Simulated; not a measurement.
**C3H9FTi: one molecule under many settings**

How do the results and run time of C3H9FTi respond when the settings are drawn wide?

Method: the settings change from run to run; program: unnamed code, Gaussian basis.

## (1) The molecule

The geometry comes from an earlier relaxation with PBE0-D4 in a triple-zeta def2 set; it is a stationary point, not always the lowest conformer.

SMILES `[CH3][Ti]([CH3])([CH3])[F]`, 14 atoms, charge 0, spin multiplicity 1.

Atoms are counted from 1 here; the program's logs count them from 0.

Bond lengths: C1–Ti2 2.057 Å, C1–H6 1.096 Å, C1–H7 1.096 Å, C1–H8 1.095 Å, Ti2–C3 2.057 Å, Ti2–C4 2.057 Å, Ti2–F5 1.761 Å, C3–H9 1.095 Å, C3–H10 1.096 Å, C3–H11 1.096 Å, C4–H12 1.096 Å, C4–H13 1.095 Å, C4–H14 1.096 Å. Angles: Ti2–C1–H6 109.3°, Ti2–C1–H7 109.7°, Ti2–C1–H8 111.2°, H6–C1–H7 108.8°, H6–C1–H8 109.1°, H7–C1–H8 108.8°, C1–Ti2–C3 107.7°, C1–Ti2–C4 107.7°, C1–Ti2–F5 111.2°, C3–Ti2–C4 107.7°, C3–Ti2–F5 111.2°, C4–Ti2–F5 111.2°, Ti2–C3–H9 111.1°, Ti2–C3–H10 109.3°, Ti2–C3–H11 109.7°, H9–C3–H10 109.1°, H9–C3–H11 108.8°, H10–C3–H11 108.8° and more.

Coordinates:

```xyz
14
C3H9FTi
C    -1.5850    1.0884   -0.0280
Ti    0.3068    0.3570   -0.3702
C     1.2520    0.1883    1.4489
C     0.1138   -1.5353   -1.1530
F     1.2075    1.4072   -1.4601
H    -2.2013    0.3018    0.4221
H    -1.5333    1.9362    0.6643
H    -2.0543    1.4211   -0.9592
H     1.5902    1.1647    1.8100
H     0.5574   -0.2422    2.1791
H     2.1201   -0.4735    1.3542
H    -0.2100   -2.2226   -0.3632
H     1.0628   -1.8893   -1.5677
H    -0.6398   -1.5310   -1.9484
```

## (2) r2SCANh/x2c-TZVPPall

Options: multiplicity 3, restricted open-shell orbitals, D3(BJ) with three-body dispersion.

in.yaml reads:

```yaml
crystal:
  periodic: [false, false, false]
  atoms:
    - {symbol: C, position_ang: [-1.584972, 1.088356, -0.028030]}
    - {symbol: Ti, position_ang: [0.306815, 0.357022, -0.370151]}
    - {symbol: C, position_ang: [1.252000, 0.188339, 1.448905]}
    - {symbol: C, position_ang: [0.113797, -1.535298, -1.152956]}
    - {symbol: F, position_ang: [1.207451, 1.407199, -1.460133]}
    - {symbol: H, position_ang: [-2.201292, 0.301829, 0.422147]}
    - {symbol: H, position_ang: [-1.533267, 1.936249, 0.664254]}
    - {symbol: H, position_ang: [-2.054260, 1.421092, -0.959247]}
    - {symbol: H, position_ang: [1.590216, 1.164685, 1.810044]}
    - {symbol: H, position_ang: [0.557405, -0.242207, 2.179132]}
    - {symbol: H, position_ang: [2.120132, -0.473535, 1.354189]}
    - {symbol: H, position_ang: [-0.209959, -2.222583, -0.363185]}
    - {symbol: H, position_ang: [1.062802, -1.889317, -1.567746]}
    - {symbol: H, position_ang: [-0.639769, -1.531030, -1.948420]}
basis:
  gaussian: {orbitals: x2c-TZVPPall}
magnetization: {spin_polarized: false, initial_magnetization: 2}
hamiltonian: {xc: {name: r2SCANh}, dispersion: d3bjatm}
output: {forces: true}
```

Command:

```sh
> dft run in.yaml --threads 2 --pin off --events-out ev --progress --plain --max-ram 32768MiB --backend cuda --devices 0, --max-vram 18GiB
```

What it wrote:

```text
Functional definition: r2SCANh
  name "r2SCANh"
  cite "Bursch, Neugebauer, Ehlert & Grimme, J. Chem. Phys. 156, 134105 (2022) doi:10.1063/5.0086040"
  cite "Furness, Kaplan, Ning, Perdew & Sun, J. Phys. Chem. Lett. 11, 8208 (2020) doi:10.1021/acs.jpclett.0c02405"
  cite "Furness, Kaplan, Ning, Perdew & Sun, J. Phys. Chem. Lett. 11, 9248 (2020) doi:10.1021/acs.jpclett.0c03077"
  parent r2scan
  parameter a = 0.1
  parameter k0 = 0.174
  parameter k1 = 0.065
  parameter a1 = 4.9479
  exchange = (1 - a)*r2scan_x(k0 = k0, k1 = k1, a1 = a1) + a*exact_x
  correlation = r2scan_c
1669 factors; their error is unknown
mean field evaluation 1: about -29192.9781 eV, gradient 8.5e1 eV
mean field evaluation 2: about -29177.0546 eV, gradient 1.1e2 eV
mean field evaluation 4: about -29206.6198 eV, gradient 2.5e1 eV
mean field evaluation 8: about -29208.4829 eV, gradient 7.5e0 eV
mean field evaluation 16: about -29192.9791 eV, gradient 8.5e1 eV
mean field evaluation 32: about -29208.6834 eV, gradient 9.9e-4 eV
mean field evaluation 64: about -29208.4243 eV, gradient 2.5e0 eV
mean field evaluation 96: about -29193.0937 eV, gradient 8.5e1 eV
mean field evaluation 128: about -29208.6553 eV, gradient 3.4e-1 eV
mean field -29208.68337747 eV, -1073.3993157655 hartree, gradient 2.2e-6 eV, S^2 2.000000; 10 other end points of the search recorded, 0 dependent functions left out
the calculation of the forces begins
reference -29208.68339486 eV, -1073.3993164043 hartree; 30, 28 occupied and 284, 286 virtual orbitals, 1669 factors
Total energy: -29208.77109957 eV, -1073.4025394929 hartree
Relativity: scalar
Atom 0 at    -1.584972     1.088356    -0.028030 Å, force    -1.502889     0.319709     0.513332 eV/Å
Atom 1 at     0.306815     0.357022    -0.370151 Å, force     0.454943     1.481713     0.171281 eV/Å
Atom 2 at     1.252000     0.188339     1.448905 Å, force     0.559569    -0.208882     1.505167 eV/Å
Atom 3 at     0.113797    -1.535298    -1.152956 Å, force    -0.413781    -3.048550    -1.508545 eV/Å
Atom 4 at     1.207451     1.407199    -1.460133 Å, force     0.555642     0.368982    -0.831585 eV/Å
Atom 5 at    -2.201292     0.301829     0.422147 Å, force    -0.002840     0.059090     0.001160 eV/Å
Atom 6 at    -1.533267     1.936249     0.664254 Å, force     0.124576    -0.047566    -0.038010 eV/Å
Atom 7 at    -2.054260     1.421092    -0.959247 Å, force     0.201182    -0.080342    -0.012924 eV/Å
Atom 8 at     1.590216     1.164685     1.810044 Å, force    -0.093795     0.009067    -0.114577 eV/Å
Atom 9 at     0.557405    -0.242207     2.179132 Å, force     0.011436    -0.006351    -0.049869 eV/Å
Atom 10 at     2.120132    -0.473535     1.354189 Å, force    -0.102335     0.053204    -0.098499 eV/Å
Atom 11 at    -0.209959    -2.222583    -0.363185 Å, force     0.071416     0.459238     0.188127 eV/Å
Atom 12 at     1.062802    -1.889317    -1.567746 Å, force     0.106804     0.349599     0.180743 eV/Å
Atom 13 at    -0.639769    -1.531030    -1.948420 Å, force     0.030073     0.291090     0.094200 eV/Å
Dipole moment:    -0.218997    -0.497614     0.125850 e Å
```

Wall time 55 s (1 × H100 (card shared with other runs) with 2 threads of AMD EPYC 7R13, shared host); peak host memory 1 GiB.

Largest force 3.426 eV/Å, dipole 2.68 D.

## (3) CAM-B3LYP/def2-TZVPP

Set apart from the defaults: D3(BJ) with three-body dispersion.

Edit in.yaml of step 2 so:

```diff
@@ -18,5 +18,4 @@
 basis:
-  gaussian: {orbitals: x2c-TZVPPall}
-magnetization: {spin_polarized: false, initial_magnetization: 2}
-hamiltonian: {xc: {name: r2SCANh}, dispersion: d3bjatm}
+  gaussian: {orbitals: def2-TZVPP}
+hamiltonian: {xc: {name: CAM-B3LYP}, dispersion: d3bjatm}
 output: {forces: true}
```

Launched as before.

What it wrote:

```text
Functional definition: CAM-B3LYP
  name "CAM-B3LYP"
  cite "Yanai, Tew & Handy, Chem. Phys. Lett. 393, 51 (2004) doi:10.1016/j.cplett.2004.06.011"
  cite "Iikura, Tsuneda, Yanai & Hirao, J. Chem. Phys. 115, 3540 (2001) doi:10.1063/1.1383587"
  cite "Becke, Phys. Rev. A 38, 3098 (1988) doi:10.1103/PhysRevA.38.3098"
  cite "Lee, Yang & Parr, Phys. Rev. B 37, 785 (1988) doi:10.1103/PhysRevB.37.785"
  cite "Vosko, Wilk & Nusair, Can. J. Phys. 58, 1200 (1980) doi:10.1139/p80-159"
  parameter alpha = 0.19
  parameter beta = 0.46
  parameter omega = 0.33/bohr
  parameter ac = 0.81
  # Exact exchange under (alpha + beta erf(omega r))/r, Becke's under what is left of 1/r.
  exchange = (1 - alpha - beta)*b88_x + beta*b88_x_sr(omega) + alpha*exact_x + beta*exact_x_lr(omega)
  correlation = (1 - ac)*vwn5_c + ac*lyp_c
1722 factors; their error is unknown
410 factors; integrals over basis functions are off by at most 8.8e-6 eV
mean field evaluation 1: about -29075.4062 eV, gradient 9.1e1 eV
mean field evaluation 2: about -29011.4230 eV, gradient 2.4e2 eV
mean field evaluation 4: about -29092.0057 eV, gradient 1.4e1 eV
mean field evaluation 8: about -29092.3546 eV, gradient 2.9e-1 eV
mean field evaluation 16: about -29092.4358 eV, gradient 9.7e-4 eV
mean field -29092.43577096 eV, -1069.1272950216 hartree, gradient 6.3e-5 eV, S^2 0.000000; 0 other end points of the search recorded, 0 dependent functions left out
the calculation of the forces begins
reference -29092.43593092 eV, -1069.1273008998 hartree; 29, 29 occupied and 285, 285 virtual orbitals, 1722 factors
Total energy: -29092.67716222 eV, -1069.1361659869 hartree
Atom 0 at    -1.584972     1.088356    -0.028030 Å, force    -0.094273     0.033735     0.025717 eV/Å
Atom 1 at     0.306815     0.357022    -0.370151 Å, force    -0.037617    -0.044315     0.043290 eV/Å
Atom 2 at     1.252000     0.188339     1.448905 Å, force     0.042851    -0.015510     0.091037 eV/Å
Atom 3 at     0.113797    -1.535298    -1.152956 Å, force    -0.015679    -0.092907    -0.034683 eV/Å
Atom 4 at     1.207451     1.407199    -1.460133 Å, force     0.044797     0.052270    -0.053943 eV/Å
Atom 5 at    -2.201292     0.301829     0.422147 Å, force     0.054873     0.085604    -0.044099 eV/Å
Atom 6 at    -1.533267     1.936249     0.664254 Å, force    -0.010209    -0.083626    -0.071847 eV/Å
Atom 7 at    -2.054260     1.421092    -0.959247 Å, force     0.044492    -0.034896     0.094954 eV/Å
Atom 8 at     1.590216     1.164685     1.810044 Å, force    -0.034396    -0.098383    -0.032874 eV/Å
Atom 9 at     0.557405    -0.242207     2.179132 Å, force     0.076492     0.042291    -0.066069 eV/Å
Atom 10 at     2.120132    -0.473535     1.354189 Å, force    -0.084183     0.068208     0.013827 eV/Å
Atom 11 at    -0.209959    -2.222583    -0.363185 Å, force     0.030581     0.060301    -0.083866 eV/Å
Atom 12 at     1.062802    -1.889317    -1.567746 Å, force    -0.094238     0.031840     0.041962 eV/Å
Atom 13 at    -0.639769    -1.531030    -1.948420 Å, force     0.076509    -0.004611     0.076595 eV/Å
Dipole moment:    -0.162490    -0.189383     0.196801 e Å
```

Run time: 15 s. Hardware: 1 × H100 (card shared with other runs) with 2 threads of AMD EPYC 7R13, shared host; peak host memory 0.9 GiB.

Largest force 0.111 eV/Å, dipole 1.53 D.

## (4) SVWN5/def2-SVPD

This run has atoms shaken by 0.03 Å, a grid of angular degree 23.

in.yaml reads:

```yaml
crystal:
  periodic: [false, false, false]
  atoms:
    - {symbol: C, position_ang: [-1.558741, 1.056059, -0.023532]}
    - {symbol: Ti, position_ang: [0.307770, 0.295880, -0.356228]}
    - {symbol: C, position_ang: [1.247220, 0.219675, 1.478032]}
    - {symbol: C, position_ang: [0.100779, -1.506280, -1.142540]}
    - {symbol: F, position_ang: [1.234215, 1.388470, -1.452739]}
    - {symbol: H, position_ang: [-2.204653, 0.317023, 0.389500]}
    - {symbol: H, position_ang: [-1.547417, 1.927349, 0.675442]}
    - {symbol: H, position_ang: [-2.065535, 1.411373, -0.905306]}
    - {symbol: H, position_ang: [1.630933, 1.140794, 1.787787]}
    - {symbol: H, position_ang: [0.552472, -0.277035, 2.210841]}
    - {symbol: H, position_ang: [2.132399, -0.474934, 1.416608]}
    - {symbol: H, position_ang: [-0.180446, -2.230409, -0.358286]}
    - {symbol: H, position_ang: [1.028337, -1.876932, -1.528909]}
    - {symbol: H, position_ang: [-0.564782, -1.511388, -1.958289]}
basis:
  gaussian: {orbitals: def2-SVPD, final_grid: {core_spheres: 8, valence_spheres: 7, degree: 23}}
hamiltonian: {xc: {name: SVWN5}}
```

Command:

```sh
> dft run in.yaml --threads 2 --pin off --events-out ev --progress --plain --max-ram 32768MiB --backend cpu
```

What it wrote:

```text
Functional definition: SVWN5
  name "SVWN5"
  cite "Dirac, Proc. Camb. Phil. Soc. 26, 376 (1930) doi:10.1017/S0305004100016108"
  cite "Slater, Phys. Rev. 81, 385 (1951) doi:10.1103/PhysRev.81.385"
  cite "Vosko, Wilk & Nusair, Can. J. Phys. 58, 1200 (1980) doi:10.1139/p80-159"
  exchange = slater_x
  correlation = vwn5_c
1644 factors; their error is unknown
mean field evaluation 1: about -28953.6870 eV, gradient 1.1e2 eV
mean field evaluation 2: about -28522.9805 eV, gradient 4.2e2 eV
mean field evaluation 4: about -28957.6855 eV, gradient 1.1e2 eV
mean field evaluation 8: about -28980.8517 eV, gradient 3.5e0 eV
mean field evaluation 16: about -28980.8240 eV, gradient 5.2e-4 eV
mean field -28980.82401373 eV, -1065.0256385965 hartree, gradient 2.6e-5 eV, S^2 0.000000; 0 other end points of the search recorded, 0 dependent functions left out
reference -28980.82406781 eV, -1065.0256405838 hartree; 29, 29 occupied and 160, 160 virtual orbitals, 1644 factors
Total energy: -28980.82406781 eV, -1065.0256405838 hartree
```

Wall time 1.7 s (2 threads of AMD EPYC 7R13, shared host).

## (5) revPBE/6-31G*

in.yaml reads:

```yaml
crystal:
  periodic: [false, false, false]
  atoms:
    - {symbol: C, position_ang: [-1.584972, 1.088356, -0.028030]}
    - {symbol: Ti, position_ang: [0.306815, 0.357022, -0.370151]}
    - {symbol: C, position_ang: [1.252000, 0.188339, 1.448905]}
    - {symbol: C, position_ang: [0.113797, -1.535298, -1.152956]}
    - {symbol: F, position_ang: [1.207451, 1.407199, -1.460133]}
    - {symbol: H, position_ang: [-2.201292, 0.301829, 0.422147]}
    - {symbol: H, position_ang: [-1.533267, 1.936249, 0.664254]}
    - {symbol: H, position_ang: [-2.054260, 1.421092, -0.959247]}
    - {symbol: H, position_ang: [1.590216, 1.164685, 1.810044]}
    - {symbol: H, position_ang: [0.557405, -0.242207, 2.179132]}
    - {symbol: H, position_ang: [2.120132, -0.473535, 1.354189]}
    - {symbol: H, position_ang: [-0.209959, -2.222583, -0.363185]}
    - {symbol: H, position_ang: [1.062802, -1.889317, -1.567746]}
    - {symbol: H, position_ang: [-0.639769, -1.531030, -1.948420]}
basis:
  gaussian: {orbitals: "6-31G*"}
hamiltonian: {xc: {name: revPBE}}
output: {forces: true}
```

The command is unchanged.

What it wrote:

```text
Functional definition: revPBE
  name "revPBE"
  cite "Zhang & Yang, Phys. Rev. Lett. 80, 890 (1998) doi:10.1103/PhysRevLett.80.890"
  cite "Perdew, Burke & Ernzerhof, Phys. Rev. Lett. 77, 3865 (1996) doi:10.1103/PhysRevLett.77.3865"
  parameter kappa = 1.245
  parameter beta = 0.06672455060314922
  exchange = pbe_x(kappa = kappa, mu = beta*pi^2/3)
  correlation = pbe_c(beta = beta)
1439 factors; their error is unknown
mean field evaluation 1: about -29063.7014 eV, gradient 9.8e1 eV
mean field evaluation 2: about -28664.2871 eV, gradient 4.4e2 eV
mean field evaluation 4: about -29078.3732 eV, gradient 5.8e1 eV
mean field evaluation 8: about -29085.6457 eV, gradient 2.1e-1 eV
mean field evaluation 16: about -29085.5695 eV, gradient 3.8e-3 eV
mean field -29085.56948540 eV, -1068.8749636813 hartree, gradient 4.7e-5 eV, S^2 0.000000; 0 other end points of the search recorded, 0 dependent functions left out
the calculation of the forces begins
reference -29085.56959691 eV, -1068.8749677793 hartree; 29, 29 occupied and 85, 85 virtual orbitals, 1439 factors
Total energy: -29085.56959691 eV, -1068.8749677793 hartree
Atom 0 at    -1.584972     1.088356    -0.028030 Å, force     0.094982     0.001737    -0.047965 eV/Å
Atom 1 at     0.306815     0.357022    -0.370151 Å, force     0.106487     0.124023    -0.131007 eV/Å
Atom 2 at     1.252000     0.188339     1.448905 Å, force    -0.012298     0.041894    -0.098480 eV/Å
Atom 3 at     0.113797    -1.535298    -1.152956 Å, force     0.039097     0.102130    -0.000277 eV/Å
Atom 4 at     1.207451     1.407199    -1.460133 Å, force     0.047968     0.055948    -0.057740 eV/Å
Atom 5 at    -2.201292     0.301829     0.422147 Å, force    -0.241143    -0.264115     0.154239 eV/Å
Atom 6 at    -1.533267     1.936249     0.664254 Å, force    -0.008972     0.308135     0.245706 eV/Å
Atom 7 at    -2.054260     1.421092    -0.959247 Å, force    -0.206032     0.131223    -0.316608 eV/Å
Atom 8 at     1.590216     1.164685     1.810044 Å, force     0.138578     0.337191     0.167323 eV/Å
Atom 9 at     0.557405    -0.242207     2.179132 Å, force    -0.230076    -0.145744     0.280317 eV/Å
Atom 10 at     2.120132    -0.473535     1.354189 Å, force     0.319382    -0.233590    -0.007580 eV/Å
Atom 11 at    -0.209959    -2.222583    -0.363185 Å, force    -0.109375    -0.267055     0.266333 eV/Å
Atom 12 at     1.062802    -1.889317    -1.567746 Å, force     0.328484    -0.166747    -0.162056 eV/Å
Atom 13 at    -0.639769    -1.531030    -1.948420 Å, force    -0.267083    -0.025030    -0.292205 eV/Å
Dipole moment:    -0.118249    -0.137774     0.143267 e Å
```

It took 2.7 s on 2 threads of AMD EPYC 7R13, shared host.

Largest force 0.402 eV/Å, dipole 1.11 D.

## (6) B3LYP/ANO-RCC-VTZP

This run has charge +1, multiplicity 2, D3(BJ) with three-body dispersion.

Edit in.yaml of step 5 so:

```diff
@@ -18,4 +18,5 @@
 basis:
-  gaussian: {orbitals: "6-31G*"}
-hamiltonian: {xc: {name: revPBE}}
-output: {forces: true}
+  gaussian: {orbitals: ANO-RCC-VTZP}
+total_charge: 1
+magnetization: {spin_polarized: true, initial_magnetization: 1}
+hamiltonian: {xc: {name: B3LYP}, dispersion: d3bjatm}
```

Command:

```sh
> dft run in.yaml --threads 2 --pin off --events-out ev --progress --plain --max-ram 32768MiB --backend cuda --devices 0, --max-vram 18GiB
```

What it wrote:

```text
Functional definition: B3LYP
  name "B3LYP"
  cite "Stephens, Devlin, Chabalowski & Frisch, J. Phys. Chem. 98, 11623 (1994) doi:10.1021/j100096a001"
  cite "Becke, Phys. Rev. A 38, 3098 (1988) doi:10.1103/PhysRevA.38.3098"
  cite "Lee, Yang & Parr, Phys. Rev. B 37, 785 (1988) doi:10.1103/PhysRevB.37.785"
  cite "Vosko, Wilk & Nusair, Can. J. Phys. 58, 1200 (1980) doi:10.1139/p80-159"
  parameter a0 = 0.2
  parameter ax = 0.72
  parameter ac = 0.81
  exchange = (1 - a0 - ax)*slater_x + ax*b88_x + a0*exact_x
  correlation = (1 - ac)*vwn_rpa_c + ac*lyp_c
1970 factors; their error is unknown
mean field evaluation 1: about -29180.9820 eV, gradient 8.4e1 eV
mean field evaluation 2: about -28726.5793 eV, gradient 3.9e2 eV
mean field evaluation 4: about -29205.3013 eV, gradient 3.1e1 eV
mean field evaluation 8: about -29208.5051 eV, gradient 4.3e-1 eV
mean field evaluation 16: about -29208.5162 eV, gradient 2.6e-1 eV
mean field evaluation 32: about -29208.4639 eV, gradient 3.9e0 eV
mean field evaluation 64: about -29208.4537 eV, gradient 4.1e0 eV
mean field -29208.55928610 eV, -1073.3947554915 hartree, gradient 5.9e-6 eV, S^2 0.763132; 10 other end points of the search recorded, 0 dependent functions left out
reference -29208.55963540 eV, -1073.3947683283 hartree; 29, 28 occupied and 276, 277 virtual orbitals, 1970 factors
Total energy: -29209.06719586 eV, -1073.4134208311 hartree
Relativity: scalar
```

Run time: 60 s. Hardware: 1 × H100 (card shared with other runs) with 2 threads of AMD EPYC 7R13, shared host; peak host memory 1.2 GiB.

⟨S²⟩ 0.763.

## (7) B2PLYP/x2c-TZVPPall

Options: the search for lower states set to off.

Edit in.yaml of step 6 so:

```diff
@@ -18,5 +18,4 @@
 basis:
-  gaussian: {orbitals: ANO-RCC-VTZP}
-total_charge: 1
-magnetization: {spin_polarized: true, initial_magnetization: 1}
-hamiltonian: {xc: {name: B3LYP}, dispersion: d3bjatm}
+  gaussian: {orbitals: x2c-TZVPPall}
+hamiltonian: {xc: {name: B2PLYP}}
+scf: {lower_state_search: off}
```

Launched as before.

What it wrote:

```text
Functional definition: B2PLYP
  name "B2PLYP"
  cite "Grimme, J. Chem. Phys. 124, 034108 (2006) doi:10.1063/1.2148954"
  cite "Becke, Phys. Rev. A 38, 3098 (1988) doi:10.1103/PhysRevA.38.3098"
  cite "Lee, Yang & Parr, Phys. Rev. B 37, 785 (1988) doi:10.1103/PhysRevB.37.785"
  parameter a = 0.53
  parameter c = 0.27
  exchange = (1 - a)*b88_x + a*exact_x
  correlation = (1 - c)*lyp_c + c*(mp2_os + mp2_ss)
these checks for a lower state are left out or cut short: stability, starts, cluster_reference, orbital_swaps, neighbouring_geometries, increment
1915 factors; integrals over basis functions are off by at most 1.0e-3 eV
mean field evaluation 1: about -29181.2380 eV, gradient 8.4e1 eV
mean field evaluation 2: about -29181.3115 eV, gradient 8.4e1 eV
mean field evaluation 4: about -29194.2256 eV, gradient 3.0e1 eV
mean field evaluation 8: about -29196.2793 eV, gradient 5.8e-1 eV
mean field evaluation 16: about -29196.2931 eV, gradient 1.7e-3 eV
mean field -29196.29312390 eV, -1072.9439823451 hartree, gradient 3.2e-6 eV, S^2 0.000000; 0 other end points of the search recorded, 0 dependent functions left out
9 core orbitals not correlated: weight in the atoms' cores, before any rotation towards them, 1.000 or more for the frozen orbitals, at most 0.000 for the correlated occupied ones
reference -29196.29332812 eV, -1072.9439898500 hartree; 20, 20 occupied and 285, 285 virtual orbitals, 1915 factors
second order -41.29083949 eV of doubles, -0.00000000 eV of singles
Total energy: -29207.44185478 eV, -1073.3536906480 hartree
Relativity: scalar
Checks for a lower state left out: stability, starts, cluster_reference, orbital_swaps, neighbouring_geometries, increment
```

Run time: 14 s. Hardware: 1 × H100 (card shared with other runs) with 2 threads of AMD EPYC 7R13, shared host; peak host memory 1.4 GiB.

(Continued in part 2 of 2.)
